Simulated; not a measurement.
**C₄HF₅: one molecule under many settings**

Aim: run C₄HF₅ under a spread of inputs, and see what each costs and gives.

Computed with an electronic-structure code, Gaussian basis. Level: the settings change from run to run.

## Step 1: The geometry

An earlier PBE0-D4 in a triple-zeta def2 set relaxation fixed the geometry.

SMILES `FC1=CC(F)(F)C1(F)F`, 10 atoms, charge 0, spin multiplicity 1.

Atoms are counted from 1 here; the program's logs count them from 0.

Bond lengths: F1–C2 1.303 Å, C2–C3 1.332 Å, C2–C7 1.502 Å, C3–C4 1.499 Å, C3–H10 1.079 Å, C4–F5 1.344 Å, C4–F6 1.344 Å, C4–C7 1.566 Å, C7–F8 1.339 Å, C7–F9 1.339 Å. Angles: F1–C2–C3 133.9°, F1–C2–C7 129.4°, C3–C2–C7 96.7°, C2–C3–C4 92.2°, C2–C3–H10 135.5°, C4–C3–H10 132.3°, C3–C4–F5 116.2°, C3–C4–F6 116.2°, C3–C4–C7 87.5°, F5–C4–F6 107.3°, F5–C4–C7 114.5°, F6–C4–C7 114.5°, C2–C7–C4 83.5°, C2–C7–F8 116.6°, C2–C7–F9 116.6°, C4–C7–F8 115.5°, C4–C7–F9 115.5°, F8–C7–F9 107.8°.

## Step 2: SVWN5/6-31G*

This run has charge +1, multiplicity 2, finite nuclei.

Contents of in.yaml:

```yaml
crystal:
  periodic: [false, false, false]
  atoms:
    - {symbol: F, position_ang: [1.599929, -1.616579, -0.854030]}
    - {symbol: C, position_ang: [0.784446, -0.674653, -0.474005]}
    - {symbol: C, position_ang: [0.569906, 0.577924, -0.872581]}
    - {symbol: C, position_ang: [-0.508980, 0.780064, 0.147946]}
    - {symbol: F, position_ang: [-1.743646, 1.006442, -0.332040]}
    - {symbol: F, position_ang: [-0.269542, 1.711134, 1.086967]}
    - {symbol: C, position_ang: [-0.251891, -0.693184, 0.612371]}
    - {symbol: F, position_ang: [-1.278918, -1.537171, 0.448575]}
    - {symbol: F, position_ang: [0.195783, -0.832542, 1.867018]}
    - {symbol: H, position_ang: [0.986110, 1.227566, -1.627321]}
basis:
  gaussian: {orbitals: "6-31G*", nuclear_model: gaussian}
total_charge: 1
magnetization: {spin_polarized: true, initial_magnetization: 1}
hamiltonian: {xc: {name: SVWN5}}
output: {forces: true}
```

On the command line:

```sh
> dft run in.yaml --threads 4 --pin off --events-out ev --progress --plain --max-ram 11315MiB
```

Output:

```text
Functional definition: SVWN5
  name "SVWN5"
  cite "Dirac, Proc. Camb. Phil. Soc. 26, 376 (1930) doi:10.1017/S0305004100016108"
  cite "Slater, Phys. Rev. 81, 385 (1951) doi:10.1103/PhysRev.81.385"
  cite "Vosko, Wilk & Nusair, Can. J. Phys. 58, 1200 (1980) doi:10.1139/p80-159"
  exchange = slater_x
  correlation = vwn5_c
1324 factors; their error is unknown
mean field evaluation 1: about -17606.7075 eV, gradient 4.2e1 eV
mean field evaluation 2: about -17596.7666 eV, gradient 7.0e1 eV
mean field evaluation 4: about -17611.6551 eV, gradient 1.5e1 eV
mean field evaluation 8: about -17611.6432 eV, gradient 1.3e1 eV
mean field evaluation 16: about -17612.8057 eV, gradient 1.9e0 eV
mean field evaluation 32: about -17612.4094 eV, gradient 6.4e0 eV
mean field -17612.69126699 eV, -647.2544657509 hartree, gradient 1.8e-5 eV, S^2 0.750674; 4 other end points of the search recorded, 0 dependent functions left out
the calculation of the forces begins
reference -17612.69128124 eV, -647.2544662746 hartree; 35, 34 occupied and 102, 103 virtual orbitals, 1324 factors
Total energy: -17612.69128124 eV, -647.2544662746 hartree
Atom 0 at     1.599929    -1.616579    -0.854030 Å, force    -0.888422     1.068255     0.556905 eV/Å
Atom 1 at     0.784446    -0.674653    -0.474005 Å, force     1.388201    -2.417393    -0.260166 eV/Å
Atom 2 at     0.569906     0.577924    -0.872581 Å, force    -0.095946     1.143502    -0.289521 eV/Å
Atom 3 at    -0.508980     0.780064     0.147946 Å, force    -1.683805     3.367371    -0.354427 eV/Å
Atom 4 at    -1.743646     1.006442    -0.332040 Å, force     0.968934    -0.823962     0.501912 eV/Å
Atom 5 at    -0.269542     1.711134     1.086967 Å, force     0.223934    -0.960922    -0.748070 eV/Å
Atom 6 at    -0.251891    -0.693184     0.612371 Å, force    -0.694585    -3.527090     2.155662 eV/Å
Atom 7 at    -1.278918    -1.537171     0.448575 Å, force     0.601708     1.170283    -0.110844 eV/Å
Atom 8 at     0.195783    -0.832542     1.867018 Å, force    -0.095267     0.432168    -1.112867 eV/Å
Atom 9 at     0.986110     1.227566    -1.627321 Å, force     0.275247     0.547789    -0.338584 eV/Å
Dipole moment:     0.414980     0.179023    -0.486398 e Å
```

Wall time 2.7 s (4 threads of AMD EPYC 9R14, shared host).

Largest force 4.192 eV/Å, ⟨S²⟩ 0.751.

## Step 3: r2SCAN50/6-31G

Set apart from the defaults: charge +1, multiplicity 2, D4 dispersion.

in.yaml, as its differences from that of step 2:

```diff
@@ -14,6 +14,5 @@
 basis:
-  gaussian: {orbitals: "6-31G*", nuclear_model: gaussian}
+  gaussian: {orbitals: 6-31G}
 total_charge: 1
 magnetization: {spin_polarized: true, initial_magnetization: 1}
-hamiltonian: {xc: {name: SVWN5}}
-output: {forces: true}
+hamiltonian: {xc: {name: r2SCAN50}, dispersion: d4}
```

The command is unchanged.

Output:

```text
Functional definition: r2SCAN50
  name "r2SCAN50"
  cite "Bursch, Neugebauer, Ehlert & Grimme, J. Chem. Phys. 156, 134105 (2022) doi:10.1063/5.0086040"
  cite "Furness, Kaplan, Ning, Perdew & Sun, J. Phys. Chem. Lett. 11, 8208 (2020) doi:10.1021/acs.jpclett.0c02405"
  cite "Furness, Kaplan, Ning, Perdew & Sun, J. Phys. Chem. Lett. 11, 9248 (2020) doi:10.1021/acs.jpclett.0c03077"
  parent r2scan
  parameter a = 0.5
  parameter k0 = 0.174
  parameter k1 = 0.065
  parameter a1 = 4.9479
  exchange = (1 - a)*r2scan_x(k0 = k0, k1 = k1, a1 = a1) + a*exact_x
  correlation = r2scan_c
915 factors; integrals over basis functions are off by at most 1.9e-4 eV
mean field evaluation 1: about -17711.0652 eV, gradient 4.0e1 eV
mean field evaluation 2: about -17708.7425 eV, gradient 5.0e1 eV
mean field evaluation 4: about -17716.7157 eV, gradient 2.2e0 eV
mean field evaluation 8: about -17716.7303 eV, gradient 1.5e-1 eV
mean field evaluation 16: about -17716.7307 eV, gradient 6.9e-4 eV
mean field -17716.73073219 eV, -651.0778455764 hartree, gradient 5.6e-5 eV, S^2 0.754469; 2 other end points of the search recorded, 0 dependent functions left out
reference -17716.73073459 eV, -651.0778456648 hartree; 35, 34 occupied and 48, 49 virtual orbitals, 915 factors
Total energy: -17716.79818740 eV, -651.0803245099 hartree
```

Run time: 3.1 s. Hardware: 4 threads of AMD EPYC 9R14, shared host.

⟨S²⟩ 0.754.

## Step 4: HF/def2-TZVP

This run has a grid of angular degree 23.

in.yaml, as its differences from that of step 3:

```diff
@@ -14,5 +14,3 @@
 basis:
-  gaussian: {orbitals: 6-31G}
-total_charge: 1
-magnetization: {spin_polarized: true, initial_magnetization: 1}
-hamiltonian: {xc: {name: r2SCAN50}, dispersion: d4}
+  gaussian: {orbitals: def2-TZVP, final_grid: {core_spheres: 8, valence_spheres: 7, degree: 23}}
+hamiltonian: {xc: {name: HF}}
```

The command is unchanged.

Output:

```text
Functional definition: HF
  name "HF"
  cite "Fock, Z. Phys. 61, 126 (1930) doi:10.1007/BF01340294"
  parent pbe
  exchange = exact_x
  correlation = 0
1961 factors; their error is unknown
mean field evaluation 1: about -17667.4954 eV, gradient 5.0e1 eV
mean field evaluation 2: about -17671.1010 eV, gradient 2.9e1 eV
mean field evaluation 4: about -17672.3861 eV, gradient 1.2e0 eV
mean field evaluation 8: about -17672.3921 eV, gradient 4.7e-2 eV
mean field -17672.68701399 eV, -649.4592687865 hartree, gradient 3.8e-5 eV, S^2 0.000000; 0 other end points of the search recorded, 0 dependent functions left out
reference -17672.68701399 eV, -649.4592687865 hartree; 35, 35 occupied and 250, 250 virtual orbitals, 1961 factors
Total energy: -17672.68701399 eV, -649.4592687865 hartree
```

It took 1.5 s on 4 threads of AMD EPYC 9R14, shared host; peak memory 0.72 GiB.

## Step 5: wB97/STO-3G

This run has charge -1, multiplicity 2.

in.yaml, as its differences from that of step 4:

```diff
@@ -14,3 +14,5 @@
 basis:
-  gaussian: {orbitals: def2-TZVP, final_grid: {core_spheres: 8, valence_spheres: 7, degree: 23}}
-hamiltonian: {xc: {name: HF}}
+  gaussian: {orbitals: STO-3G}
+total_charge: -1
+magnetization: {spin_polarized: true, initial_magnetization: 1}
+hamiltonian: {xc: {name: wB97}}
```

The command is unchanged.

Output:

```text
Functional definition: wB97
  name "wB97"
  cite "Chai & Head-Gordon, J. Chem. Phys. 128, 084106 (2008) doi:10.1063/1.2834918"
  cite "Becke, J. Chem. Phys. 107, 8554 (1997) doi:10.1063/1.475007"
  parameter omega = 0.4/bohr
  parameter cx1 = 1.13116
  parameter cx2 = -2.74915
  parameter cx3 = 12.0900
  parameter cx4 = -5.71642
  parameter css1 = -2.55352
  parameter css2 = 11.8926
  parameter css3 = -26.9452
  parameter css4 = 17.0927
  parameter cos1 = 3.99051
  parameter cos2 = -17.0066
  parameter cos3 = 1.07292
  parameter cos4 = 8.88211
  # The coefficients of nought are those of the uniform gas.
  exchange = spin_sum(e_x_unif_sr(omega)*poly(b97_u_x, 1, cx1, cx2, cx3, cx4)) + exact_x_lr(omega)
  correlation = spin_sum(e_c_pw_same_spin*poly(b97_u_same, 1, css1, css2, css3, css4))
      + integral(e_c_pw_opposite_spin*poly(b97_u_opposite, 1, cos1, cos2, cos3, cos4))
678 factors; integrals over basis functions are off by at most 3.6e-5 eV
243 factors; integrals over basis functions are off by at most 8.8e-7 eV
mean field evaluation 1: about -17485.9031 eV, gradient 3.0e1 eV
mean field evaluation 2: about -17489.7974 eV, gradient 1.8e1 eV
mean field evaluation 4: about -17491.5115 eV, gradient 3.8e-1 eV
mean field evaluation 8: about -17491.3729 eV, gradient 1.7e-2 eV
mean field -17491.37291733 eV, -642.7960986335 hartree, gradient 4.0e-5 eV, S^2 0.752511; 0 other end points of the search recorded, 0 dependent functions left out
reference -17491.37291389 eV, -642.7960985069 hartree; 36, 35 occupied and 10, 11 virtual orbitals, 678 factors
Total energy: -17491.37291389 eV, -642.7960985069 hartree
```

Wall time 1.6 s (4 threads of AMD EPYC 9R14, shared host).

⟨S²⟩ 0.753.

## Step 6: wB97M-V/def2-SVPD

Set apart from the defaults: charge -1, multiplicity 2, a grid of angular degree 11, the search for lower states set to full.

in.yaml, as its differences from that of step 5:

```diff
@@ -14,5 +14,7 @@
 basis:
-  gaussian: {orbitals: STO-3G}
+  gaussian: {orbitals: def2-SVPD, final_grid: {core_spheres: 5, valence_spheres: 4, degree: 11}}
 total_charge: -1
 magnetization: {spin_polarized: true, initial_magnetization: 1}
-hamiltonian: {xc: {name: wB97}}
+hamiltonian: {xc: {name: wB97M-V}}
+scf: {lower_state_search: full}
+output: {forces: true}
```

Same command.

Output:

```text
Functional definition: wB97M-V
  name "wB97M-V"
  cite "Mardirossian & Head-Gordon, J. Chem. Phys. 144, 214110 (2016) doi:10.1063/1.4952647"
  cite "Becke, J. Chem. Phys. 107, 8554 (1997) doi:10.1063/1.475007"
  cite "Vydrov & Van Voorhis, J. Chem. Phys. 133, 244103 (2010) doi:10.1063/1.3521275"
  # Of w^i u^j: cxij and so on, Table III.
  parameter omega = 0.3/bohr
  parameter cx = 0.15
  parameter cx01 = 1.007
  parameter cx10 = 0.259
  parameter css00 = 0.443
  parameter css04 = -1.437
  parameter css10 = -4.535
  parameter css20 = -3.390
  parameter css43 = 4.278
  parameter cos00 = 1.000
  parameter cos10 = 1.358
  parameter cos20 = 2.924
  parameter cos21 = -8.812
  parameter cos60 = -1.390
  parameter cos61 = 9.142
  parameter b = 6.0
  parameter c = 0.01
  gx(w, u) = 1 - cx + cx01*u + cx10*w
  gss(w, u) = css00 + css04*u^4 + css10*w + css20*w^2 + css43*w^4*u^3
  gos(w, u) = cos00 + cos10*w + (cos20 + cos21*u)*w^2 + (cos60 + cos61*u)*w^6
  exchange = spin_sum(e_x_unif_sr(omega)*gx(b97_w, b97_u_x)) + cx*exact_x_sr(omega) + exact_x_lr(omega)
  correlation = spin_sum(e_c_pw_mod_same_spin*gss(b97_w, b97_u_same))
      + integral(e_c_pw_mod_opposite_spin*gos(b97_w_opposite, b97_u_opposite)) + vv10(b, c)
1665 factors; their error is unknown
569 factors; integrals over basis functions are off by at most 2.1e-5 eV
mean field evaluation 1: about -17724.1181 eV, gradient 3.4e1 eV
mean field evaluation 2: about -17725.7822 eV, gradient 2.9e1 eV
mean field evaluation 4: about -17728.9801 eV, gradient 1.4e0 eV
mean field evaluation 8: about -17728.9485 eV, gradient 1.0e-1 eV
mean field evaluation 16: about -17728.9305 eV, gradient 2.0e-3 eV
mean field evaluation 32: about -17728.9305 eV, gradient 6.6e-6 eV
mean field evaluation 64: about -17728.1087 eV, gradient 1.8e-1 eV
mean field evaluation 96: about -17728.0899 eV, gradient 6.5e-2 eV
mean field evaluation 128: about -17728.0898 eV, gradient 5.3e-2 eV
mean field evaluation 160: about -17728.0901 eV, gradient 3.4e-2 eV
mean field evaluation 192: about -17728.0901 eV, gradient 2.7e-2 eV
mean field evaluation 224: about -17728.0901 eV, gradient 2.8e-2 eV
mean field -17728.93050835 eV, -651.5261790811 hartree, gradient 6.6e-6 eV, S^2 0.753335; 12 other end points of the search recorded, 0 dependent functions left out
the calculation of the forces begins
reference -17728.93058340 eV, -651.5261818391 hartree; 36, 35 occupied and 167, 168 virtual orbitals, 1665 factors
Total energy: -17728.93058340 eV, -651.5261818391 hartree
Atom 0 at     1.599929    -1.616579    -0.854030 Å, force     2.042704    -2.317946    -0.971627 eV/Å
Atom 1 at     0.784446    -0.674653    -0.474005 Å, force    -2.332834    -2.865449     3.843192 eV/Å
Atom 2 at     0.569906     0.577924    -0.872581 Å, force    -0.886871     5.290748    -1.702495 eV/Å
Atom 3 at    -0.508980     0.780064     0.147946 Å, force     2.142826    -1.090812    -1.684105 eV/Å
Atom 4 at    -1.743646     1.006442    -0.332040 Å, force    -1.596188     0.426454     0.011976 eV/Å
Atom 5 at    -0.269542     1.711134     1.086967 Å, force    -0.314849     1.038967     1.245367 eV/Å
Atom 6 at    -0.251891    -0.693184     0.612371 Å, force     2.746599     0.882812    -3.293718 eV/Å
Atom 7 at    -1.278918    -1.537171     0.448575 Å, force    -1.720912    -1.216639     0.574324 eV/Å
Atom 8 at     0.195783    -0.832542     1.867018 Å, force    -0.096033    -0.440239     2.138476 eV/Å
Atom 9 at     0.986110     1.227566    -1.627321 Å, force     0.015559     0.292104    -0.161392 eV/Å
Dipole moment:    -0.161024    -0.057480     0.195857 e Å
```

Wall time 54 s (4 threads of AMD EPYC 9R14, shared host); peak memory 1.7 GiB.

Largest force 5.628 eV/Å, ⟨S²⟩ 0.753.

(Part 1 of 2 ends here.)
